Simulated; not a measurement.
# ZnO₂: a line through an energy map, part 2 of 2

One line of a two-coordinate grid on ZnO2 (Pa-3, No. 205; 12 atoms in the cell): length along [111] over the lengths across it is varied, at volume per atom = 9.459 Å³.

DFT PBEsol, scalar-relativistic, plane waves, PAW.

### Step 11. The run at (9.459 Å³, 1.115)

The input, input.yaml:

```yaml
crystal:
  lattice:
    - [4.8483188254, 0.1795904194, 0.1795904194]
    - [0.1795904194, 4.8483188254, 0.1795904194]
    - [0.1795904194, 0.1795904194, 4.8483188254]
  atoms:
    - { symbol: Zn, position: [0.0, 0.5, 0.5] }
    - { symbol: Zn, position: [0.5, 0.5, 0.0] }
    - { symbol: Zn, position: [0.5, 0.0, 0.5] }
    - { symbol: Zn, position: [0.0, 0.0, 0.0] }
    - { symbol: O, position: [0.4124604578, 0.0875395422, 0.9124604578] }
    - { symbol: O, position: [0.0875395422, 0.9124604578, 0.4124604578] }
    - { symbol: O, position: [0.9124604578, 0.4124604578, 0.0875395422] }
    - { symbol: O, position: [0.5875395422, 0.5875395422, 0.5875395422] }
    - { symbol: O, position: [0.4124604578, 0.4124604578, 0.4124604578] }
    - { symbol: O, position: [0.0875395422, 0.5875395422, 0.9124604578] }
    - { symbol: O, position: [0.9124604578, 0.0875395422, 0.5875395422] }
    - { symbol: O, position: [0.5875395422, 0.9124604578, 0.0875395422] }
basis:
  ecutwfc: 520.0
kpoints:
  mp_grid: { grid: [6, 6, 6] }
hamiltonian:
  xc: pbesol
scf:
  occupations: { method: gaussian, width: 0.05 }
output:
  forces: true
  stress: true
  eigenvalues: true
  write_density: true
  write_potential: true
  elf: true
  volumetric_format: npy
```

Run with:

```bash
dft run input.yaml --threads 4 --pin off --max-ram 8192MiB --backend cpu --events-out ev --progress --plain --runs-dir out
```

Log:

```text
[... 34 lines left out ...]
SCF 1 converged in 9 iterations: F = -17598.903913 eV  dr2 = 3.54e-8
SCF converged after 9 iterations
Free energy (F): -17598.903913 eV
Harris-Foulkes:  -17598.903913 eV  (|F-HF|=5.43e-8)
Internal energy: -17598.903913 eV  (E = F + TS)
E sigma→0 (E₀):  -17598.903913 eV
Fermi energy:    9.713099 eV
--- Per-component energies (eV) ---
  E_band       = 176.459920
  E_kinetic    = 1912.255025
  E_local      = -8477.747634  (includes V_loc(G=0)·N_el)
  E_nonlocal   = 2882.490698
  E_hartree    = 3357.444416
  E_xc         = -1116.258342
  E_vxc        = -946.436042  (∫ρ·V_xc dr)
  E_paw        = -8404.295455  (= ΣΔE_a)
  E_vpaw       = -1909.008911  (= ΣTr[D̂ρ^β])
  E_aug_tail   = 0.006310  (compensation charges beyond the density's cutoff)
  E_ewald      = -7756.270655
  E_core_change = 3.471723  (= ΣΔE_core)
  E_smearing   = -0.000000  (= −TS)
  E_closure    = 0.000000  (closes the sum)
  Σ components = -17598.903913   (vs F -17598.903913, Δ=0.00e0)
--- Forces (eV/Å), atoms counted from 1 ---
  atom   1  Zn     0.00000000    -0.00000000     0.00000000
  atom   2  Zn    -0.00000000    -0.00000000     0.00000000
  atom   3  Zn     0.00000000    -0.00000000     0.00000000
  atom   4  Zn    -0.00000000     0.00000000     0.00000000
  atom   5  O     -0.42797513     0.83521452    -0.47779629
  atom   6  O      0.83521452    -0.47779629    -0.42797513
  atom   7  O     -0.47779629    -0.42797513     0.83521452
  atom   8  O     -0.92730011    -0.92730011    -0.92730011
  atom   9  O      0.92730011     0.92730011     0.92730011
  atom  10  O      0.47779629     0.42797513    -0.83521452
  atom  11  O     -0.83521452     0.47779629     0.42797513
  atom  12  O      0.42797513    -0.83521452     0.47779629
  max |Σ_I F_I| component: 2.22e-16 eV/Å
--- Stress (GPa, compression-positive) ---
        3.418859      -7.893212      -7.893212
       -7.893212       3.418859      -7.893212
       -7.893212      -7.893212       3.418859
  P = ⅓ Tr σ = 3.4189 GPa (34.189 kbar)
--- Band table (eV; the first three rows and the last of 40) ---
  k-point 0: bands = ["-13.7943", "-13.1305", "-13.1305", "-12.3128", "-7.7862", "-6.5591", "-6.5591", "-6.1569", "0.9177", "1.1778", "1.2651", "1.2651", "2.1104", "2.2619", "2.2619", "2.7073", "2.7073", "3.0312", "3.1911", "3.1911", "3.1999", "3.1999", "3.6201", "3.6201", "3.6374", "3.6846", "3.6846", "3.7690", "3.8294", "3.8294", "3.8750", "3.8885", "3.9978", "4.0046", "4.0046", "4.3348", "4.3348", "4.4091", "4.4091", "4.4789", "5.8372", "5.8372", "6.1171", "8.8270", "8.8270", "8.9294", "9.3425", "9.3425", "10.5584", "12.1090", "13.2202", "13.2202", "13.3847", "16.1250", "16.1250", "16.4581", "18.8643", "18.8643", "19.2083", "20.1695"]
  k-point 1: bands = ["-13.7467", "-13.1622", "-13.1248", "-12.3197", "-7.8050", "-6.5653", "-6.5507", "-6.2012", "0.9122", "1.0488", "1.2018", "1.2682", "2.0691", "2.1742", "2.2914", "2.5833", "2.7117", "2.8732", "3.0650", "3.1261", "3.1990", "3.2731", "3.4168", "3.5686", "3.6408", "3.6726", "3.7090", "3.8201", "3.8497", "3.9073", "3.9108", "3.9955", "4.0144", "4.0479", "4.1543", "4.3628", "4.4482", "4.5218", "4.6533", "4.8215", "5.8454", "6.0435", "6.3129", "8.6472", "8.7389", "8.8848", "9.0786", "9.3166", "10.4664", "12.0420", "13.1366", "13.3195", "13.6151", "15.9199", "16.1174", "16.3727", "18.7953", "18.8718", "19.2353", "19.4080"]
  k-point 2: bands = ["-13.6213", "-13.2577", "-13.1133", "-12.3318", "-7.8425", "-6.5740", "-6.5240", "-6.3011", "0.8015", "0.8503", "1.0900", "1.2586", "1.9766", "2.2034", "2.2870", "2.4076", "2.6728", "2.7761", "2.9588", "3.0131", "3.1763", "3.3255", "3.4075", "3.4264", "3.6310", "3.6969", "3.7157", "3.8072", "3.8653", "3.9163", "3.9950", "4.0466", "4.0882", "4.1735", "4.2549", "4.3568", "4.5677", "4.6844", "5.0786", "5.5777", "5.9267", "6.6632", "6.9331", "8.0323", "8.3558", "8.5033", "8.8691", "9.2587", "10.3430", "12.0731", "12.8930", "13.2931", "14.2303", "15.4326", "16.0848", "16.1578", "18.4276", "18.6948", "19.0668", "19.3988"]
  k-point 39: bands = ["-13.3557", "-13.2030", "-13.2030", "-12.2976", "-8.1003", "-6.7239", "-6.6946", "-6.6946", "0.9273", "1.0449", "1.0449", "1.2773", "1.8439", "2.0017", "2.0017", "2.0514", "2.0514", "2.1004", "2.2699", "2.2699", "3.6344", "3.6914", "3.6914", "3.7518", "3.7518", "3.8081", "3.8608", "3.8818", "3.8818", "4.0197", "4.0197", "4.1273", "4.8271", "5.0147", "5.0513", "5.0513", "6.0568", "6.0568", "6.3748", "6.3748", "6.6302", "6.6302", "6.9218", "7.1264", "7.1264", "7.2133", "7.4830", "7.4830", "10.9361", "13.2003", "13.5973", "13.5973", "15.5801", "15.6259", "15.6259", "15.8633", "15.8633", "15.9203", "16.1235", "17.0942"]
```

It took 9.2 s on 4 threads of Intel Xeon Platinum 8259CL at 2.50GHz (Skylake/Cascade Lake), shared host; peak memory 0.76 GiB.

The maps below are laid out on this run's own conventional cell (a, b, c = 6.603, 6.603, 9.020 Å).

Density in a lattice plane of the grid's cell (edges 6.60 and 9.02 Å, at 0.000 of the third edge), which holds Zn and O.

Values in e/Å³, 12 rows by 8 columns:
```
 0.95  0.49  2.09  0.49  0.95  0.28  0.10  0.21
 0.07  0.49  4.57  0.49  0.12  1.07  0.49  0.10
 0.05  0.12  0.37  0.11  0.06  0.63  0.48  0.08
 0.96  0.29  0.31  0.18  0.08  0.14  0.33  0.29
 7.26  0.74  0.22  1.74  0.62  0.23  0.15  0.74
 1.36  0.23  0.18  3.27  2.03  3.27  0.18  0.23
 7.26  0.74  0.15  0.23  0.62  1.74  0.22  0.74
 0.96  0.29  0.33  0.14  0.08  0.18  0.31  0.29
 0.05  0.08  0.48  0.63  0.06  0.11  0.37  0.12
 0.07  0.10  0.49  1.07  0.12  0.49  4.57  0.49
 0.95  0.21  0.10  0.28  0.95  0.49  2.09  0.49
46.38  0.64  0.13  0.63 45.14  0.63  0.13  0.64
```
Columns run along the first of these edges and rows up along the second, over one cell in 8 and 12 even steps from the bottom left corner. Atoms in the plane (fractional): Zn at (0.50, 0.00), Zn at (0.00, 0.00), O at (1.00, 0.59), O at (1.00, 0.41).

ELF in the same plane.

Values, 12 rows by 8 columns:
```
0.12 0.32 0.79 0.33 0.12 0.14 0.05 0.10
0.05 0.71 0.81 0.70 0.07 0.84 0.56 0.04
0.02 0.10 0.31 0.11 0.02 0.62 0.42 0.04
0.56 0.26 0.14 0.14 0.05 0.08 0.14 0.26
0.27 0.73 0.13 0.87 0.47 0.25 0.09 0.74
0.65 0.12 0.26 0.84 0.73 0.84 0.26 0.12
0.27 0.74 0.09 0.25 0.47 0.87 0.13 0.73
0.56 0.26 0.14 0.08 0.05 0.14 0.14 0.26
0.02 0.04 0.42 0.62 0.02 0.11 0.31 0.10
0.05 0.04 0.56 0.84 0.07 0.70 0.81 0.71
0.12 0.10 0.05 0.14 0.12 0.33 0.79 0.32
0.00 0.14 0.13 0.14 0.00 0.14 0.13 0.14
```
Columns run along the first of these edges and rows up along the second, over one cell in 8 and 12 even steps from the bottom left corner. Atoms in the plane (fractional): Zn at (0.50, 0.00), Zn at (0.00, 0.00), O at (1.00, 0.59), O at (1.00, 0.41).

Both are smooth fields of the valence electrons: close to the nuclei they are not physical.

Maxima of ELF outside the ion cores: 0.89 on the O–Zn line, 0.7 Å from O; 0.89 in the shell around O, 0.6 Å from O; 0.88 beside O, off the lines to its neighbours, 0.6 Å from O.

On the map this point reads 53 meV/atom.

### Step 12. Changed: occupations.method tetrahedron, accuracy low, width left out

Changes to input.yaml since step 11:

```diff
@@ -25,10 +25,7 @@
 scf:
-  occupations: { method: gaussian, width: 0.05 }
+  occupations: { method: tetrahedron }
 output:
   forces: true
+  eigenvalues: true
   stress: true
-  eigenvalues: true
-  write_density: true
-  write_potential: true
-  elf: true
-  volumetric_format: npy
+accuracy: low
```

Run with:

```bash
dft run input.yaml --threads 4 --pin off --max-ram 8192MiB --backend cpu --events-out ev --progress --plain --runs-dir out
```

Log (excerpt; [...] marks lines left out):

```text
Warning: output.forces, output.stress, relax.cell or npt_langevin: where a Kohn–Sham band that disperses or a degenerate level is filled in part under the method tetrahedron, the forces or the stress that this run publishes need not agree with its energy (scf.occupations.method in the [...]
Warning: RAYON_NUM_THREADS=4 ignored (pool sized by the plan → 4); use --threads N
[...]
[... 4 set-up lines as earlier in the session ...]
[...]
Crystal: 12 atoms, lattice volume = 113.508 Å³
Basis set: ecut = 520 eV, 3029 PW (Γ), exchange–correlation on 80×80×80 points (8 copies of the dense FFT grid, shifted against one another)
Bands: 60, of which v1, the nominal top of the filled ones, is band 48 counted from 1 (47 counted from 0)
[... 2 set-up lines as earlier in the session ...]
k-points: 40 of 216
[...]
SCF converged after 9 iterations
Stability not checked: this state was not tested for a lower state beside it, because cold or Methfessel-Paxton smearing, or corrected tetrahedra, fill the levels in a way that the test cannot read (fill_not_monotonic; see scf.lower_state_search)
Free energy (F): -17598.903913 eV
[...]
E sigma→0 (E₀):  -17598.903913 eV
Fermi energy:    9.342511 eV
[...]
--- Forces (eV/Å), atoms counted from 1 ---
  atom   1  Zn     0.00000000    -0.00000000    -0.00000000
  atom   2  Zn     0.00000000     0.00000000     0.00000000
  atom   3  Zn     0.00000000     0.00000000     0.00000000
  atom   4  Zn    -0.00000000     0.00000000    -0.00000000
  atom   5  O     -0.42798310     0.83524184    -0.47782086
  atom   6  O      0.83524184    -0.47782086    -0.42798310
  atom   7  O     -0.47782086    -0.42798310     0.83524184
  atom   8  O     -0.92733832    -0.92733832    -0.92733832
[...]
--- Stress (GPa, compression-positive) ---
        3.419144      -7.893367      -7.893364
       -7.893364       3.419144      -7.893367
       -7.893367      -7.893364       3.419144
  P = ⅓ Tr σ = 3.4191 GPa (34.191 kbar)
--- Band table (eV; the first three rows and the last of 40) ---
[...]
```

Wall time 6.9 s (4 threads of Intel Xeon Platinum 8259CL at 2.50GHz (Skylake/Cascade Lake), shared host); peak memory 0.73 GiB.

| run | ending | energy change | pressure (GPa) | gap (eV) | force (eV/Å) | cycles | time |
| --- | --- | --- | --- | --- | --- | --- | --- |
| step 11 | converged | 0 | 3.4 | 0.74 | 1.61 | 9 | 9.2 s |
| variant | converged | 0.0 meV/atom (σ→0) | 3.4 | 0.74 | 1.61 | 9 | 6.9 s |

The changed input (smearing) leaves the energy the same to the digits printed.

### Step 13. Grid point (9.459 Å³, 1.157)

Changes to input.yaml since step 11:

```diff
@@ -2,5 +2,5 @@
   lattice:
-    - [4.8483188254, 0.1795904194, 0.1795904194]
-    - [0.1795904194, 4.8483188254, 0.1795904194]
-    - [0.1795904194, 0.1795904194, 4.8483188254]
+    - [4.8534135787, 0.240925621, 0.240925621]
+    - [0.240925621, 4.8534135787, 0.240925621]
+    - [0.240925621, 0.240925621, 4.8534135787]
   atoms:
@@ -30,5 +30 @@
   eigenvalues: true
-  write_density: true
-  write_potential: true
-  elf: true
-  volumetric_format: npy
```

Run with:

```bash
dft run input.yaml --threads 4 --pin off --max-ram 8192MiB --backend cpu --events-out ev --progress --plain --runs-dir out
```

Log (excerpt; [...] marks lines left out):

```text
[...]
SCF converged after 9 iterations
Free energy (F): -17598.436696 eV
[...]
E sigma→0 (E₀):  -17598.436670 eV
Entropy (-TS):   -0.000052 eV (-0.004 meV/atom)
Fermi energy:    9.500996 eV
[...]
--- Forces (eV/Å), atoms counted from 1 ---
  atom   1  Zn    -0.00000000    -0.00000000    -0.00000000
  atom   2  Zn     0.00000000     0.00000000     0.00000000
  atom   3  Zn    -0.00000000     0.00000000    -0.00000000
  atom   4  Zn     0.00000000     0.00000000     0.00000000
  atom   5  O     -0.58187627     1.02643080    -0.65582019
  atom   6  O      1.02643080    -0.65582019    -0.58187627
  atom   7  O     -0.65582019    -0.58187627     1.02643080
  atom   8  O     -1.03817536    -1.03817536    -1.03817536
[...]
--- Stress (GPa, compression-positive) ---
        3.851307     -10.197659     -10.197660
      -10.197660       3.851307     -10.197659
      -10.197659     -10.197660       3.851307
  P = ⅓ Tr σ = 3.8513 GPa (38.513 kbar)
--- Band table (eV; the first three rows and the last of 40) ---
[...]
```

It took 7.2 s on 4 threads of Intel Xeon Platinum 8259CL at 2.50GHz (Skylake/Cascade Lake), shared host; peak memory 0.75 GiB.

On the map this point reads 92 meV/atom.

### Step 14. Results

What follows sums up all 2 parts.

| length along [111] over the lengths across it, relative to the cubic cell | step | energy (meV/atom) | slope (meV/atom per unit) | pressure (GPa) | band gap on the k-mesh (eV) | largest force on an atom (eV/Å) |
| --- | --- | --- | --- | --- | --- | --- |
| 0.834 | 3 | 150 | −1935 | 4.82 | 1.04 | 6.9 |
| 0.865 | 4 | 97 | −1510 | 4.07 | 1.35 | 5.1 |
| 0.897 | 5 | 55 | −1097 | 3.51 | 1.65 | 3.6 |
| 0.930 | 6 | 25 | −706 | 3.13 | 1.91 | 2.2 |
| 0.964 | 7 | 7 | −339 | 2.92 | 2.13 | 1.1 |
| 1.000 | 8 | 1.3 | 0 | 2.85 | 2.29 | 0.1 |
| 1.037 | 9 | 7 | 311 | 2.91 | 1.87 | 0.6 |
| 1.075 | 10 | 25 | 590 | 3.11 | 1.33 | 1.2 |
| 1.115 | 11 | 53 | 836 | 3.42 | 0.74 | 1.6 |
| 1.157 | 13 | 92 | 1041 | 3.85 | 0.16 | 1.8 |
| 1.200 | – | 139 | 1105 | 4.52 | 0.00 | 1.5 |

Energies count from the relaxed crystal. Rows without a step come from runs not printed here or follow by symmetry. Slopes come from the forces (and the stress, where the cell changes), not from differences of energies.

```csv
run,outcome
"step 12, run with occupations.method tetrahedron, accuracy low, width left out (against step 11)",0.0 meV/atom
```

In words: The lowest point of the line is at 1.000, 1.3 meV/atom from the zero. A fit to energies and slopes at the lowest point and its two neighbours puts the minimum at 1.0000, with a curvature of about 8900 meV/atom per (unit)². The highest point computed, at 0.834, lies 149 meV/atom above the lowest. The gap on the mesh reads zero on part of the line; semilocal functionals close small gaps early. This is one cut through a surface in two coordinates; the map's lowest point lies off it. A rigid map gives upper bounds: relaxing the other coordinates can only lower a point. The gap on the mesh closes on part of the grid.
